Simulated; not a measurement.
**GaH3+ (doublet): the correlation ladder at angle H3–Ga1–H4 = 125.4°, aug-cc-pVDZ**

How much of the correlation energy of GaH3+ (doublet) does each wave-function method recover here?

Method: aug-cc-pVDZ, core rule «outside noble gas», up to 14 orbitals frozen; program: unnamed code, Gaussian basis.

Plan: UHF; CCSD(T) on ROHF; CCSD(T) on UHF; BCCD(T) on ROHF; CISD; CCSDT(Q) on ROHF; CCSDT(Q) on UHF; CASSCF and MRCISD+Q, 3 electrons in 3 orbitals; CASSCF and NEVPT2, 3 electrons in 3 orbitals; CASSCF and MRCISD+Q, 5 electrons in 7 orbitals; CASSCF and NEVPT2, 5 electrons in 7 orbitals; Full CI.

21 further runs of the same task are left out: 7 for a known fault of the program, 10 that didn't finish, 4 set aside as unsound or not needed.

## (1) The geometry

The geometry derives from a PBE0/def2-TZVP stationary point (not a proven minimum). One angle is set to the value named; bond lengths are kept. No spin-orbit coupling is included. The filled d shell of Ga may be among the frozen orbitals whatever the setting's name suggests; the logs give the count.

4 atoms, charge 1, spin multiplicity 2.

Atoms are counted from 1 here; the program's logs count them from 0.

Bond lengths: Ga1–H3 1.532 Å, Ga1–H4 1.532 Å. Angles: H3–Ga1–H4 125.4°.

Geometry (Å):

```xyz
4

Ga    0.00000    0.00924    0.00000
H     0.00000   -2.06335    0.00000
H     0.00000    0.71192   -1.36140
H     0.00000    0.71192    1.36140
```

In the tables R marks a restricted open-shell determinant and U an unrestricted one; 'pair' is the active space of 3 electrons in 3 orbitals; 'valence' is the active space of 5 electrons in 7 orbitals; energies count from the table's Hartree-Fock row.

## (2) UHF

The input, in.yaml:

```yaml
crystal:
  periodic: [false, false, false]
  atoms:
    - {symbol: Ga, position_ang: [0.000000, 0.009245, 0.000000]}
    - {symbol: H, position_ang: [0.000000, -2.063346, 0.000000]}
    - {symbol: H, position_ang: [0.000000, 0.711916, -1.361400]}
    - {symbol: H, position_ang: [0.000000, 0.711916, 1.361400]}
basis:
  gaussian: {orbitals: aug-cc-pVDZ}
total_charge: 1
magnetization: {spin_polarized: true, initial_magnetization: 1}
hamiltonian: {xc: hf}
output: {orbitals: {seedname: orbitals}}
```

Command:

```sh
$ dft run in.yaml --threads 1 --pin off --events-out ev --progress --plain --max-ram 2393MiB
```

The log of the run:

```text
Functional definition: HF
  name "HF"
  cite "Fock, Z. Phys. 61, 126 (1930) doi:10.1007/BF01340294"
  parent pbe
  exchange = exact_x
  correlation = 0
659 factors; integrals over basis functions are off by at most 5.5e-4 eV
mean field evaluation 1: about -52368.9194 eV, gradient 8.2e0 eV
mean field evaluation 2: about -52368.9200 eV, gradient 8.2e0 eV
mean field evaluation 4: about -52370.0466 eV, gradient 9.5e-1 eV
mean field evaluation 8: about -52370.0697 eV, gradient 4.0e-3 eV
mean field -52370.06970689 eV, -1924.5645640201 hartree, gradient 5.8e-6 eV, S^2 0.754389; 0 other end points of the search recorded, 0 dependent functions left out
reference -52370.06970689 eV, -1924.5645640201 hartree; 17, 16 occupied and 46, 47 virtual orbitals, 659 factors
Total energy: -52370.06970689 eV, -1924.5645640201 hartree
```

It took 3 s on 1 thread of Intel Xeon at 2.50GHz, shared host.

From the report: ⟨S²⟩ of the determinant 0.754 (pure doublet: 0.75).

## (3) CCSD(T) on ROHF

Edit in.yaml of step 2 so:

```diff
@@ -10,4 +10,4 @@
 total_charge: 1
-magnetization: {spin_polarized: true, initial_magnetization: 1}
-hamiltonian: {xc: hf}
-output: {orbitals: {seedname: orbitals}}
+magnetization: {spin_polarized: false, initial_magnetization: 1}
+correlation: {method: ccsd_t, electrons: outside_noble_gas}
+output: {forces: true}
```

The command is unchanged.

The log of the run, cut to the lines that bear on the results:

```text
Functional definition: HF
  name "HF"
  cite "Fock, Z. Phys. 61, 126 (1930) doi:10.1007/BF01340294"
  parent pbe
[...]
659 factors; integrals over basis functions are off by at most 5.5e-4 eV
[...]
mean field -52370.05252389 eV, -1924.5639325562 hartree, gradient 1.3e-6 eV, S^2 0.750000; 3 other end points of the search recorded, 0 dependent functions left out
determinant -52370.05252389 eV, -1924.5639325562 hartree, with singles and doubles -52372.07925046 eV, -1924.6384133841 hartree
determinant -52367.40689618 eV, -1924.4667075312 hartree, with singles and doubles -52370.24893382 eV, -1924.5711504881 hartree
14 core orbitals not correlated: weight in the atoms' cores, before any rotation towards them, 0.998 or more for the frozen orbitals, at most 0.001 for the correlated occupied ones
reference -52370.05252389 eV, -1924.5639325562 hartree; 3, 2 occupied and 46, 47 virtual orbitals, 659 factors
second order -1.47714678 eV of doubles, -0.00747314 eV of singles
cycle   1  -1.99504696 eV  change   -1.0e-1 eV  update   1.6e-2
[...]
cycle  11  -2.00401176 eV  change   -6.1e-7 eV  update   1.0e-6
perturbative correction -0.02655432 eV, -0.0009758534 hartree
[...]
Total energy: -52372.08308997 eV, -1924.6385544834 hartree
Atom 0 at     0.000000     0.009245     0.000000 Å, force     0.000000     1.099563     0.000000 eV/Å
Atom 1 at     0.000000    -2.063346     0.000000 Å, force    -0.000000     0.044070     0.000000 eV/Å
Atom 2 at     0.000000     0.711916    -1.361400 Å, force    -0.000000    -0.571816    -0.980316 eV/Å
Atom 3 at     0.000000     0.711916     1.361400 Å, force    -0.000000    -0.571816     0.980316 eV/Å
Dipole moment:     0.000000    -0.491832    -0.000000 e Å
```

It took 16 s on 1 thread of Intel Xeon at 2.50GHz, shared host.

From the report: correlation -2.0306 eV; T1 0.023; largest double amplitude 0.05.

## (4) CCSD(T) on UHF

Edit in.yaml of step 3 so:

```diff
@@ -10,3 +10,3 @@
 total_charge: 1
-magnetization: {spin_polarized: false, initial_magnetization: 1}
+magnetization: {spin_polarized: true, initial_magnetization: 1}
 correlation: {method: ccsd_t, electrons: outside_noble_gas}
```

The command is unchanged.

The log of the run, cut to the lines that bear on the results:

```text
Functional definition: HF
  name "HF"
  cite "Fock, Z. Phys. 61, 126 (1930) doi:10.1007/BF01340294"
  parent pbe
[...]
659 factors; integrals over basis functions are off by at most 5.5e-4 eV
[...]
mean field -52370.06970689 eV, -1924.5645640201 hartree, gradient 3.0e-6 eV, S^2 0.754389; 1 other end points of the search recorded, 0 dependent functions left out
determinant -52370.06970689 eV, -1924.5645640201 hartree, with singles and doubles -52372.07987635 eV, -1924.6384363851 hartree
determinant -52367.91217214 eV, -1924.4852760804 hartree, with singles and doubles -52370.23287551 eV, -1924.5705603563 hartree
14 core orbitals not correlated: weight in the atoms' cores, before any rotation towards them, 0.998 or more for the frozen orbitals, at most 0.001 for the correlated occupied ones
reference -52370.06970689 eV, -1924.5645640201 hartree; 3, 2 occupied and 46, 47 virtual orbitals, 659 factors
second order -1.47411425 eV of doubles, -0.00000000 eV of singles
cycle   1  -1.97927368 eV  change   -9.9e-2 eV  update   1.5e-2
[...]
cycle  12  -1.98778786 eV  change   -3.0e-7 eV  update   3.9e-7
perturbative correction -0.02628869 eV, -0.0009660915 hartree
[...]
Total energy: -52372.08378344 eV, -1924.6385799682 hartree
Atom 0 at     0.000000     0.009245     0.000000 Å, force    -0.000000     1.096133    -0.000000 eV/Å
Atom 1 at     0.000000    -2.063346     0.000000 Å, force     0.000000     0.047082    -0.000000 eV/Å
Atom 2 at     0.000000     0.711916    -1.361400 Å, force    -0.000000    -0.571607    -0.980567 eV/Å
Atom 3 at     0.000000     0.711916     1.361400 Å, force    -0.000000    -0.571607     0.980567 eV/Å
Dipole moment:    -0.000000    -0.491778     0.000000 e Å
```

Run time: 13 s. Hardware: 1 thread of Intel Xeon at 2.50GHz, shared host.

From the report: ⟨S²⟩ of the determinant 0.754 (pure doublet: 0.75); correlation -2.0141 eV; T1 0.016; largest double amplitude 0.05.

## (5) BCCD(T) on ROHF

Edit in.yaml of step 4 so:

```diff
@@ -10,4 +10,3 @@
 total_charge: 1
-magnetization: {spin_polarized: true, initial_magnetization: 1}
-correlation: {method: ccsd_t, electrons: outside_noble_gas}
-output: {forces: true}
+magnetization: {spin_polarized: false, initial_magnetization: 1}
+correlation: {method: bccd_t, electrons: outside_noble_gas}
```

The command is unchanged.

The log of the run, cut to the lines that bear on the results:

```text
Functional definition: HF
  name "HF"
  cite "Fock, Z. Phys. 61, 126 (1930) doi:10.1007/BF01340294"
  parent pbe
[...]
659 factors; integrals over basis functions are off by at most 5.5e-4 eV
[...]
mean field -52370.05252389 eV, -1924.5639325562 hartree, gradient 1.3e-6 eV, S^2 0.750000; 3 other end points of the search recorded, 0 dependent functions left out
determinant -52370.05252389 eV, -1924.5639325562 hartree, with singles and doubles -52372.07925046 eV, -1924.6384133841 hartree
determinant -52367.40689618 eV, -1924.4667075312 hartree, with singles and doubles -52370.24893382 eV, -1924.5711504881 hartree
14 core orbitals not correlated: weight in the atoms' cores, before any rotation towards them, 0.998 or more for the frozen orbitals, at most 0.001 for the correlated occupied ones
reference -52370.05252389 eV, -1924.5639325562 hartree; 3, 2 occupied and 46, 47 virtual orbitals, 659 factors
second order -1.47714678 eV of doubles, -0.00747314 eV of singles
cycle   1  -1.99792537 eV  change   -1.0e-1 eV  update   1.6e-2
[...]
cycle  10  -2.00344841 eV  change   -2.3e-6 eV  update   3.7e-6
perturbative correction -0.02736390 eV, -0.0010056049 hartree
Total energy: -52372.08333620 eV, -1924.6385635324 hartree
```

Wall time 9.5 s (1 thread of Intel Xeon at 2.50GHz, shared host).

From the report: correlation -2.0308 eV; largest double amplitude 0.05.

## (6) CISD

Edit in.yaml of step 5 so:

```diff
@@ -11,2 +11,2 @@
 magnetization: {spin_polarized: false, initial_magnetization: 1}
-correlation: {method: bccd_t, electrons: outside_noble_gas}
+correlation: {active_space: {ras: {orbitals: [2, 1, 46], electrons: 5, max_holes: 2, max_particles: 2}, fixed_orbitals: true}}
```

Launched as before.

The log of the run:

```text
Functional definition: HF
  name "HF"
  cite "Fock, Z. Phys. 61, 126 (1930) doi:10.1007/BF01340294"
  parent pbe
  exchange = exact_x
  correlation = 0
659 factors; integrals over basis functions are off by at most 5.5e-4 eV
mean field evaluation 1: about -52368.8519 eV, gradient 9.6e0 eV
mean field evaluation 2: about -52368.8524 eV, gradient 9.6e0 eV
mean field evaluation 4: about -52370.0413 eV, gradient 1.2e0 eV
mean field evaluation 8: about -52370.0525 eV, gradient 2.5e-4 eV
mean field evaluation 16: about -52367.4069 eV, gradient 8.0e-7 eV
mean field evaluation 32: about -52370.0525 eV, gradient 1.3e-6 eV
mean field -52370.05252389 eV, -1924.5639325562 hartree, gradient 1.3e-6 eV, S^2 0.750000; 3 other end points of the search recorded, 0 dependent functions left out
reference -52370.05252389 eV, -1924.5639325562 hartree; 17, 16 occupied and 46, 47 virtual orbitals, 659 factors
state -52372.01520868 eV, -1924.6360598922 hartree
Total energy: -52372.01520868 eV, -1924.6360598922 hartree
```

Wall time 6 s (1 thread of Intel Xeon at 2.50GHz, shared host).

From the report: 6,976 determinants.

## (7) CCSDT(Q) on ROHF

Edit in.yaml of step 6 so:

```diff
@@ -11,2 +11,2 @@
 magnetization: {spin_polarized: false, initial_magnetization: 1}
-correlation: {active_space: {ras: {orbitals: [2, 1, 46], electrons: 5, max_holes: 2, max_particles: 2}, fixed_orbitals: true}}
+correlation: {method: ccsdt_q, electrons: outside_noble_gas}
```

The command is unchanged.

The log of the run, cut to the lines that bear on the results:

```text
Functional definition: HF
  name "HF"
  cite "Fock, Z. Phys. 61, 126 (1930) doi:10.1007/BF01340294"
  parent pbe
[...]
1121 factors; integrals over basis functions are off by at most 2.3e-7 eV
[...]
mean field -52370.05262115 eV, -1924.5639361307 hartree, gradient 1.4e-6 eV, S^2 0.750000; 3 other end points of the search recorded, 0 dependent functions left out
determinant -52370.05262115 eV, -1924.5639361307 hartree, with singles and doubles -52372.07935954 eV, -1924.6384173926 hartree
determinant -52367.40698791 eV, -1924.4667109024 hartree, with singles and doubles -52370.24904056 eV, -1924.5711544109 hartree
14 core orbitals not correlated: weight in the atoms' cores, before any rotation towards them, 0.998 or more for the frozen orbitals, at most 0.001 for the correlated occupied ones
reference -52370.05262115 eV, -1924.5639361307 hartree; 3, 2 occupied and 46, 47 virtual orbitals, 1121 factors
second order -1.47715866 eV of doubles, -0.00747313 eV of singles
cycle   1  -1.82695427 eV  change   -3.4e-1 eV  update   5.2e-2
[...]
cycle  15  -2.04135096 eV  change    4.3e-7 eV  update   3.6e-7
perturbative correction -0.00045589 eV, -0.0000167536 hartree
Total energy: -52372.09442800 eV, -1924.6389711485 hartree
```

Wall time 43 s (1 thread of Intel Xeon at 2.50GHz, shared host); peak memory 0.36 GiB.

From the report: correlation -2.0418 eV; T1 0.024; largest double amplitude 0.05.

## (8) CCSDT(Q) on UHF

Edit in.yaml of step 7 so:

```diff
@@ -10,3 +10,3 @@
 total_charge: 1
-magnetization: {spin_polarized: false, initial_magnetization: 1}
+magnetization: {spin_polarized: true, initial_magnetization: 1}
 correlation: {method: ccsdt_q, electrons: outside_noble_gas}
```

Same command.

The log of the run, cut to the lines that bear on the results:

```text
Functional definition: HF
  name "HF"
  cite "Fock, Z. Phys. 61, 126 (1930) doi:10.1007/BF01340294"
  parent pbe
[...]
1121 factors; integrals over basis functions are off by at most 2.3e-7 eV
[...]
mean field -52370.06980415 eV, -1924.5645675942 hartree, gradient 2.8e-6 eV, S^2 0.754389; 1 other end points of the search recorded, 0 dependent functions left out
determinant -52370.06980415 eV, -1924.5645675942 hartree, with singles and doubles -52372.07998564 eV, -1924.6384404014 hartree
determinant -52367.91227131 eV, -1924.4852797247 hartree, with singles and doubles -52370.23298310 eV, -1924.5705643101 hartree
14 core orbitals not correlated: weight in the atoms' cores, before any rotation towards them, 0.998 or more for the frozen orbitals, at most 0.001 for the correlated occupied ones
reference -52370.06980415 eV, -1924.5645675942 hartree; 3, 2 occupied and 46, 47 virtual orbitals, 1121 factors
second order -1.47412613 eV of doubles, -0.00000000 eV of singles
cycle   1  -1.81495610 eV  change   -3.4e-1 eV  update   5.1e-2
[...]
cycle  15  -2.02478844 eV  change    4.0e-7 eV  update   3.9e-7
perturbative correction -0.00047950 eV, -0.0000176214 hartree
Total energy: -52372.09507209 eV, -1924.6389948184 hartree
```

Run time: 40 s. Hardware: 1 thread of Intel Xeon at 2.50GHz, shared host; peak memory 0.34 GiB.

From the report: ⟨S²⟩ of the determinant 0.754 (pure doublet: 0.75); correlation -2.0253 eV; T1 0.018; largest double amplitude 0.05.

## (9) CASSCF and MRCISD+Q, 3 electrons in 3 orbitals

Edit in.yaml of step 8 so:

```diff
@@ -10,3 +10,3 @@
 total_charge: 1
-magnetization: {spin_polarized: true, initial_magnetization: 1}
-correlation: {method: ccsdt_q, electrons: outside_noble_gas}
+magnetization: {spin_polarized: false, initial_magnetization: 1}
+correlation: {method: fic_mrcisd_q, electrons: outside_noble_gas, active_space: {window: {electrons: 3, orbitals: 3}}}
```

The command is unchanged.

The log of the run, cut to the lines that bear on the results:

```text
Functional definition: HF
  name "HF"
  cite "Fock, Z. Phys. 61, 126 (1930) doi:10.1007/BF01340294"
  parent pbe
[...]
659 factors; integrals over basis functions are off by at most 5.5e-4 eV
[...]
mean field -52370.05252389 eV, -1924.5639325562 hartree, gradient 1.3e-6 eV, S^2 0.750000; 3 other end points of the search recorded, 0 dependent functions left out
reference -52370.05252389 eV, -1924.5639325562 hartree; 17, 16 occupied and 46, 47 virtual orbitals, 659 factors
state -52370.52516193 eV, -1924.5813016839 hartree
contracted CI cycle   1: correlation 0.00000000 eV, 0.0000000000 hartree, residual 8.75e0 eV
contracted CI cycle   2: correlation -1.43888036 eV, -0.0528778778 hartree, residual 1.78e0 eV
contracted CI cycle   3: correlation -1.50767001 eV, -0.0554058510 hartree, residual 6.42e-1 eV
contracted CI cycle   4: correlation -1.51847851 eV, -0.0558030560 hartree, residual 2.92e-1 eV
contracted CI cycle   5: correlation -1.52135815 eV, -0.0559088806 hartree, residual 1.43e-1 eV
contracted CI cycle   6: correlation -1.52196276 eV, -0.0559310997 hartree, residual 6.47e-2 eV
contracted CI cycle   7: correlation -1.52206442 eV, -0.0559348356 hartree, residual 2.53e-2 eV
contracted CI cycle   8: correlation -1.52207939 eV, -0.0559353858 hartree, residual 1.02e-2 eV
contracted CI cycle   9: correlation -1.52208184 eV, -0.0559354758 hartree, residual 4.05e-3 eV
contracted CI cycle  10: correlation -1.52208227 eV, -0.0559354918 hartree, residual 1.82e-3 eV
contracted CI cycle  11: correlation -1.52208235 eV, -0.0559354947 hartree, residual 6.41e-4 eV
state -52370.52516193 eV, -1924.5813016839 hartree; corrected -52372.11444088 eV, -1924.6397066081 hartree
Total energy: -52372.11444088 eV, -1924.6397066081 hartree
```

Wall time 15 s (1 thread of Intel Xeon at 2.50GHz, shared host).

From the report: 9 determinants; active occupations 1.96, 1.00, 0.03.

## (10) CASSCF and NEVPT2, 3 electrons in 3 orbitals

Edit in.yaml of step 9 so:

```diff
@@ -11,2 +11,2 @@
 magnetization: {spin_polarized: false, initial_magnetization: 1}
-correlation: {method: fic_mrcisd_q, electrons: outside_noble_gas, active_space: {window: {electrons: 3, orbitals: 3}}}
+correlation: {method: sc_nevpt2, electrons: outside_noble_gas, active_space: {window: {electrons: 3, orbitals: 3}}}
```

Launched as before.

The log of the run:

```text
Functional definition: HF
  name "HF"
  cite "Fock, Z. Phys. 61, 126 (1930) doi:10.1007/BF01340294"
  parent pbe
  exchange = exact_x
  correlation = 0
659 factors; integrals over basis functions are off by at most 5.5e-4 eV
mean field evaluation 1: about -52368.8519 eV, gradient 9.6e0 eV
mean field evaluation 2: about -52368.8524 eV, gradient 9.6e0 eV
mean field evaluation 4: about -52370.0413 eV, gradient 1.2e0 eV
mean field evaluation 8: about -52370.0525 eV, gradient 2.5e-4 eV
mean field evaluation 16: about -52367.4069 eV, gradient 8.0e-7 eV
mean field evaluation 32: about -52370.0525 eV, gradient 1.3e-6 eV
mean field -52370.05252389 eV, -1924.5639325562 hartree, gradient 1.3e-6 eV, S^2 0.750000; 3 other end points of the search recorded, 0 dependent functions left out
reference -52370.05252389 eV, -1924.5639325562 hartree; 17, 16 occupied and 46, 47 virtual orbitals, 659 factors
state -52370.52516193 eV, -1924.5813016839 hartree
state -52370.52516193 eV, -1924.5813016839 hartree; corrected -52371.59309957 eV, -1924.6205476686 hartree
Total energy: -52371.59309957 eV, -1924.6205476686 hartree
```

Wall time 14 s (1 thread of Intel Xeon at 2.50GHz, shared host).

From the report: 9 determinants; active occupations 1.96, 1.00, 0.03.

## (11) CASSCF and MRCISD+Q, 5 electrons in 7 orbitals

Edit in.yaml of step 10 so:

```diff
@@ -11,2 +11,2 @@
 magnetization: {spin_polarized: false, initial_magnetization: 1}
-correlation: {method: sc_nevpt2, electrons: outside_noble_gas, active_space: {window: {electrons: 3, orbitals: 3}}}
+correlation: {method: fic_mrcisd_q, electrons: outside_noble_gas, active_space: {window: {electrons: 5, orbitals: 7}, shells: [{species: Ga, l: s, shell: 4}, {species: Ga, l: p, shell: 4}, {species: H, l: s, shell: 1}]}}
```

Same command.

The log of the run, cut to the lines that bear on the results:

```text
Functional definition: HF
  name "HF"
  cite "Fock, Z. Phys. 61, 126 (1930) doi:10.1007/BF01340294"
  parent pbe
[...]
1121 factors; integrals over basis functions are off by at most 2.3e-7 eV
[...]
mean field -52370.05262115 eV, -1924.5639361307 hartree, gradient 1.4e-6 eV, S^2 0.750000; 3 other end points of the search recorded, 0 dependent functions left out
reference -52370.05262115 eV, -1924.5639361307 hartree; 17, 16 occupied and 46, 47 virtual orbitals, 1121 factors
state -52371.22742734 eV, -1924.6071094620 hartree
contracted CI cycle   1: correlation 0.00000000 eV, 0.0000000000 hartree, residual 7.06e0 eV
contracted CI cycle   2: correlation -0.81541920 eV, -0.0299661028 hartree, residual 1.53e0 eV
contracted CI cycle   3: correlation -0.85252112 eV, -0.0313295732 hartree, residual 3.98e-1 eV
contracted CI cycle   4: correlation -0.85466551 eV, -0.0314083781 hartree, residual 9.42e-2 eV
contracted CI cycle   5: correlation -0.85478762 eV, -0.0314128655 hartree, residual 2.23e-2 eV
contracted CI cycle   6: correlation -0.85479463 eV, -0.0314131233 hartree, residual 5.26e-3 eV
contracted CI cycle   7: correlation -0.85479501 eV, -0.0314131372 hartree, residual 1.17e-3 eV
contracted CI cycle   8: correlation -0.85479503 eV, -0.0314131379 hartree, residual 2.60e-4 eV
state -52371.22742734 eV, -1924.6071094620 hartree; corrected -52372.09800448 eV, -1924.6391025817 hartree
Total energy: -52372.09800448 eV, -1924.6391025817 hartree
Checks for a lower state left out: starts, orbital_swaps
```

Wall time 14 s (1 thread of Intel Xeon at 2.50GHz, shared host).

From the report: 196 determinants; active occupations 1.97, 1.95, 1.00, 0.04, 0.02, 0.01, 0.01.

(Part 1 of 2 ends here.)
